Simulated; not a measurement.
# Al3Pt2: varying the input

Aim: change settings of a sound input for Al3Pt2 at random, sound and unsound, see how each run ends, and step back from each failure until it runs.

Program: an electronic-structure code. Level of theory: DFT PBE, scalar-relativistic, plane waves, PAW for the reference; the trials change it, as their inputs show. These are calculated values, not measurements.

1 further run of the same task is left out (it didn't finish).

**1. The system as given**

It takes space group P-3m1 (No. 164, trigonal). Conventional cell: a = 4.207 Å, b = 4.207 Å, c = 5.189 Å, α = 90.00°, β = 90.00°, γ = 120.00°. Al (site symmetry -3m) is surrounded by 6 Pt at 2.58 Å. Al (site symmetry 3m) has 5 Pt at 2.49 to 2.69 Å and 3 Al at 2.87 Å as nearest neighbours. Pt (site symmetry 3m) has 8 Al at 2.49 to 2.69 Å as nearest neighbours.

Coordinates:

```cif
data_structure
_symmetry_space_group_name_H-M 'P 1'
_symmetry_Int_Tables_number 1
_cell_length_a 4.2071
_cell_length_b 4.2071
_cell_length_c 5.1890
_cell_angle_alpha 90.000
_cell_angle_beta 90.000
_cell_angle_gamma 120.000
_cell_volume 79.54
loop_
_atom_site_label
_atom_site_type_symbol
_atom_site_fract_x
_atom_site_fract_y
_atom_site_fract_z
_atom_site_occupancy
Al1 Al 0.00000 0.00000 0.00000 1
Al2 Al 0.33333 0.66667 0.64683 1
Al3 Al 0.66667 0.33333 0.35317 1
Pt1 Pt 0.33333 0.66667 0.16613 1
Pt2 Pt 0.66667 0.33333 0.83387 1
```

Source of the structure: the Materials Project (structure only). It is taken as it stands there.

**2. The reference input**

The input, input.yaml:

```yaml
crystal:
  lattice:
    - [4.2071400339, 0.0, 0.0]
    - [-2.103570017, 3.6434901467, 0.0]
    - [0.0, 0.0, 5.18896172]
  atoms:
    - { symbol: Al, position: [0.0, 0.0, 0.0] }
    - { symbol: Al, position: [0.33333333, 0.66666667, 0.64683023] }
    - { symbol: Al, position: [0.66666667, 0.33333333, 0.35316977] }
    - { symbol: Pt, position: [0.33333333, 0.66666667, 0.1661255] }
    - { symbol: Pt, position: [0.66666667, 0.33333333, 0.8338745] }
basis:
  ecutwfc: 420
kpoints:
  mp_grid: { grid: [6, 6, 4] }
hamiltonian:
  xc: pbe
scf:
  occupations: { method: gaussian, width: 0.1 }
output:
  forces: true
  stress: true
  eigenvalues: true
```

It was run beforehand and gave: -5332.6899 eV/atom at zero smearing, pressure 4.06 GPa, largest force 0.060 eV/Å, no gap on the mesh, in 6 SCF cycles and 9.6 s.

These settings were drawn at random to show what each does; none of the numbers is a converged property of the crystal. Energies are extrapolated to zero smearing. Many trials also carry a cap on SCF cycles, which stays when other changes are undone.

**3. Trial 1**

The input, input.yaml:

```yaml
crystal:
  lattice:
    - [4.2071400339, 0.0, 0.0]
    - [-2.103570017, 3.6434901467, 0.0]
    - [0.0, 0.0, 5.18896172]
  atoms:
    - { symbol: Al, position: [0.0, 0.0, 0.0] }
    - { symbol: Al, position: [0.3333333333, 0.6666666667, 0.64683023] }
    - { symbol: Al, position: [0.6666666667, 0.3333333333, 0.35316977] }
    - { symbol: Pt, position: [0.3333333333, 0.6666666667, 0.1661255] }
    - { symbol: Pt, position: [0.6666666667, 0.3333333333, 0.8338745] }
basis:
  ecutwfc: 420
kpoints:
  mp_grid: { grid: [3, 3, 1] }
hamiltonian:
  xc: pbe
  hubbard: { sites: [{ species: Pt, l: d, u_eff: 6.5 }] }
scf:
  occupations: { method: gaussian, width: 0.1 }
  n_extra_bands: 2
output:
  forces: true
  stress: true
  eigenvalues: true
```

The run is started by

```
$ dft run input.yaml --threads 1 --pin off --max-ram 1331MiB --backend cpu --events-out ev --progress --plain --runs-dir out
```

Output, shortened:

```text
Warning: RAYON_NUM_THREADS=1 ignored (pool sized by the plan → 1); use --threads N
Al: projections on atomic orbitals take those of the free atom [Ne] 3s2 3p1, of charge +0.00 (hamiltonian.pseudopotentials.projection_atoms); the dataset's partial waves leave at most 3.3e-8 of an orbital's norm unspanned inside its sphere
Pt: projections on atomic orbitals take those of the free atom [Kr 4d10 4f14] 5s2 5p6 5d9 6s1, of charge +0.00 (hamiltonian.pseudopotentials.projection_atoms); the dataset's partial waves leave at most 9.1e-5 of an orbital's norm unspanned inside its sphere
scf.n_extra_bands = 2 over 23 filled bands (N_el = 45.0): the run solves 25 bands
[...]
Pseudopotentials: kind: paw
Pseudopotential: Al, paw, valence charge 3, recommended cutoff 420 eV (normal), Al.paw
Pseudopotential: Pt, paw, valence charge 18, recommended cutoff 420 eV (normal), Pt.paw
Functional definition: PBE
[...]
Crystal: 5 atoms, lattice volume = 79.540 Å³
Basis set: ecut = 420 eV, 1535 PW (Γ), exchange–correlation on 60×60×72 points (8 copies of the dense FFT grid, shifted against one another)
Bands: 25, of which v1, the nominal top of the filled ones, is band 23 counted from 1 (22 counted from 0)
Symmetry: 12 space group operations
Space group: P-3m1 (ITA 164), of the structure as read, at distance tolerance 4.3e-5 Å
k-points: 3 of 9
[...]
SCF iter   1: F=—  HF=-26658.503286 eV  |F-HF|=—  |Δ(HF+E_count)|=         —  Δρ=6.36e-2  dr2=3.45e0  ethr=3.10e-3  ⟨swp⟩=5.3  Hψ=306  notcnv=0
[...]
SCF iter   8: F=-26657.738469 eV  HF=-26657.738469 eV  |F-HF|=5.77e-9  |Δ(HF+E_count)|=   1.03e-6  Δρ=6.79e-6  dr2=5.63e-8  ethr=2.22e-10  ⟨swp⟩=3.7  Hψ=359  notcnv=0
[...]
SCF converged after 8 iterations
Free energy (F): -26657.738469 eV
[...]
E sigma→0 (E₀):  -26657.726551 eV
Entropy (-TS):   -0.023837 eV (-4.767 meV/atom)
Fermi energy:    12.646350 eV
[...]
--- Forces (eV/Å), atoms counted from 1 ---
  atom   1  Al     0.00000000     0.00000000     0.00000000
  atom   2  Al    -0.00000000     0.00000000    -0.34783106
  atom   3  Al     0.00000000    -0.00000000     0.34783106
  atom   4  Pt    -0.00000000     0.00000000    -0.03899704
  atom   5  Pt     0.00000000    -0.00000000     0.03899704
[...]
--- Stress (GPa, compression-positive) ---
       -0.064070       0.000000      -0.000000
        0.000000      -0.064070       0.000000
       -0.000000       0.000000       6.790767
  P = ⅓ Tr σ = 2.2209 GPa (22.209 kbar)
--- Band table (eV) ---
  k-point 0: bands = ["-84.0988", "-84.0928", "-38.4535", "-38.4516", "-38.4516", "-38.4026", "-38.4017", "-38.4017", "2.8205", "5.2324", "6.2541", "6.2541", "6.4914", "6.4914", "6.8844", "8.0569", "8.0569", "8.9862", "8.9862", "10.6896", "10.7696", "15.1275", "15.1275", "16.7341", "17.6399"]
[...]
Occupation matrices written to <dir>
```

Wall time 4.8 s (1 thread of an x86-64 CPU, shared host); peak memory 0.34 GiB.

The run converges in 8 SCF iterations on 3 irreducible k-points: pressure 2.22 GPa, largest force 0.348 eV/Å, no gap on the mesh. It warns that the count of filled bands differs between k-points. Under a U the state reached may not be the lowest.

**4. Trial 2**

The input, input.yaml:

```yaml
crystal:
  lattice:
    - [4.2071400339, 0.0, 0.0]
    - [-2.103570017, 3.6434901467, 0.0]
    - [0.0, 0.0, 5.18896172]
  atoms:
    - { symbol: Al, position: [0.0, 0.0, 0.0] }
    - { symbol: Al, position: [0.3333333333, 0.6666666667, 0.64683023] }
    - { symbol: Al, position: [0.6666666667, 0.3333333333, 0.35316977] }
    - { symbol: Pt, position: [0.3333333333, 0.6666666667, 0.1661255] }
    - { symbol: Pt, position: [0.6666666667, 0.3333333333, 0.8338745] }
basis:
  ecutwfc: "24 Ha"
kpoints:
  mp_grid: { grid: [3, 3, 1] }
hamiltonian:
  xc: pbe
  dispersion: rvv10
scf:
  occupations: { method: tetrahedron }
  max_iter: 97
output:
  forces: true
  stress: true
  eigenvalues: true
```

The run is started by

```
$ dft run input.yaml --threads 1 --pin off --max-ram 1331MiB --backend cpu --events-out ev --progress --plain --runs-dir out
```

Output:

```text
Error: inconsistent input (hamiltonian.dispersion, hamiltonian.xc): `dispersion: rvv10` has no transferable b for PBE exchange — Sabatini et al. (2013) fitted b=6.3 to rPW86, and the PBE refits of Peng & Perdew (2017) are task-dependent (b=6.6 S22 / b=10.0 layered). Use `xc: {exchange: rpw86, correlation: pbe}` for the original rVV10 or `xc: r2scan` for the r²SCAN+rVV10 pairing
```

Run time: 0.03 s. Hardware: 1 thread, shared host; peak memory 0.05 GiB.

The program refuses the input.

**5. Trial 2, with the dispersion correction set back**

Edit input.yaml of step 4 so:

```diff
@@ -17,3 +17,2 @@
   xc: pbe
-  dispersion: rvv10
 scf:
```

The run is started by

```
$ dft run input.yaml --threads 1 --pin off --max-ram 1331MiB --backend cpu --events-out ev --progress --plain --runs-dir out
```

Output, shortened:

```text
Warning: output.forces, output.stress, relax.cell or npt_langevin: where a Kohn–Sham band that disperses or a degenerate level is filled in part under the method tetrahedron, the forces or the stress that this run publishes need not agree with its energy (scf.occupations.method in the [...]
Warning: RAYON_NUM_THREADS=1 ignored (pool sized by the plan → 1); use --threads N
band count auto-derived: 29 (N_el = 45.0; filled up to band 23; 28 by the electrons, moments and atoms)
[...]
Pseudopotentials: kind: paw
Pseudopotential: Al, paw, valence charge 3, recommended cutoff 420 eV (normal), Al.paw
Pseudopotential: Pt, paw, valence charge 18, recommended cutoff 420 eV (normal), Pt.paw
Functional definition: PBE
[...]
Crystal: 5 atoms, lattice volume = 79.540 Å³
Basis set: ecut = 653.073269903712 eV, 3039 PW (Γ), exchange–correlation on 72×72×90 points (8 copies of the dense FFT grid, shifted against one another)
Bands: 29, of which v1, the nominal top of the filled ones, is band 23 counted from 1 (22 counted from 0)
[...]
SCF iter   7: F=-26662.797028 eV  HF=-26662.797028 eV  |F-HF|=2.34e-8  |Δ(HF+E_count)|=   1.11e-6  Δρ=9.21e-6  dr2=7.87e-8  ethr=2.22e-10  ⟨swp⟩=5.3  Hψ=434  notcnv=0
[...]
SCF converged after 7 iterations
Stability not checked: this state was not tested for a lower state beside it, because cold or Methfessel-Paxton smearing, or corrected tetrahedra, fill the levels in a way that the test cannot read (fill_not_monotonic; see scf.lower_state_search)
Free energy (F): -26662.797028 eV
[...]
E sigma→0 (E₀):  -26662.797028 eV
Entropy (-TS):   -0.018508 eV (-3.702 meV/atom)
Fermi energy:    12.827272 eV
[...]
--- Forces (eV/Å), atoms counted from 1 ---
  atom   1  Al     0.00000000    -0.00000000     0.00000000
  atom   2  Al    -0.00000000     0.00000000    -0.41622196
  atom   3  Al     0.00000000    -0.00000000     0.41622196
  atom   4  Pt    -0.00000000     0.00000000    -0.53851694
  atom   5  Pt     0.00000000    -0.00000000     0.53851694
[...]
--- Stress (GPa, compression-positive) ---
       -3.690615       0.000000      -0.000000
        0.000000      -3.690615       0.000000
       -0.000000       0.000000      12.581738
  P = ⅓ Tr σ = 1.7335 GPa (17.335 kbar)
--- Band table (eV) ---
[...]
```

Wall time 4.5 s (1 thread of an x86-64 CPU, shared host); peak memory 0.37 GiB.

The run converges in 7 SCF iterations on 3 irreducible k-points: energy 130 meV per atom above the reference, pressure 1.73 GPa, largest force 0.539 eV/Å, no gap on the mesh. It warns that forces and stress under tetrahedra may miss the energy's slope.

**6. Trial 3**

The input, input.yaml:

```yaml
crystal:
  lattice:
    - [4.2071400339, 0.0, 0.0]
    - [-2.103570017, 3.6434901467, 0.0]
    - [0.0, 0.0, 5.18896172]
  atoms:
    - { symbol: Al, position: [0.0, 0.0, 0.0] }
    - { symbol: Al, position: [0.3333333333, 0.6666666667, 0.64683023] }
    - { symbol: Al, position: [0.6666666667, 0.3333333333, 0.35316977] }
    - { symbol: Pt, position: [0.3333333333, 0.6666666667, 0.1661255] }
    - { symbol: Pt, position: [0.6666666667, 0.3333333333, 0.8338745] }
basis:
  ecutwfc: 420
kpoints:
  mp_grid: { grid: [6, 6, 4] }
hamiltonian:
  xc: rpbe
scf:
  occupations: { method: gaussian, width: 0.1 }
output:
  forces: true
  stress: true
  eigenvalues: true
```

The run is started by

```
$ dft run input.yaml --threads 1 --pin off --max-ram 1331MiB --backend cpu --events-out ev --progress --plain --runs-dir out
```

Output, shortened:

```text
[...]
SCF converged after 7 iterations
Free energy (F): -26699.740364 eV
[...]
E sigma→0 (E₀):  -26699.736395 eV
Entropy (-TS):   -0.007937 eV (-1.587 meV/atom)
Fermi energy:    14.121550 eV
[...]
--- Forces (eV/Å), atoms counted from 1 ---
  atom   1  Al     0.00000000     0.00000000     0.00000000
  atom   2  Al     0.00000000    -0.00000000    -0.05678762
  atom   3  Al    -0.00000000     0.00000000     0.05678762
  atom   4  Pt    -0.00000000     0.00000000     0.08004149
  atom   5  Pt     0.00000000    -0.00000000    -0.08004149
[...]
--- Stress (GPa, compression-positive) ---
        6.813444       0.000000      -0.000000
        0.000000       6.813444       0.000000
       -0.000000       0.000000       6.617318
  P = ⅓ Tr σ = 6.7481 GPa (67.481 kbar)
--- Band table (eV; the first three rows and the last of 24) ---
  k-point 0: bands = ["-85.1415", "-85.1357", "-39.4446", "-39.4126", "-39.4126", "-39.3958", "-39.3649", "-39.3649", "2.8979", "6.8289", "8.0942", "8.0942", "8.1113", "8.7472", "8.7472", "9.9025", "9.9025", "11.1107", "11.1107", "11.2245", "11.7872", "15.3908", "15.3908", "17.0696", [...]
[...]
```

Run time: 12 s. Hardware: 1 thread of an x86-64 CPU, shared host; peak memory 0.39 GiB.

The run converges in 7 SCF iterations on 24 irreducible k-points: pressure 6.75 GPa, largest force 0.080 eV/Å, no gap on the mesh. Forces of this functional on these PAW sets can be off by 10 %.

(Part 1 of 2 ends here.)
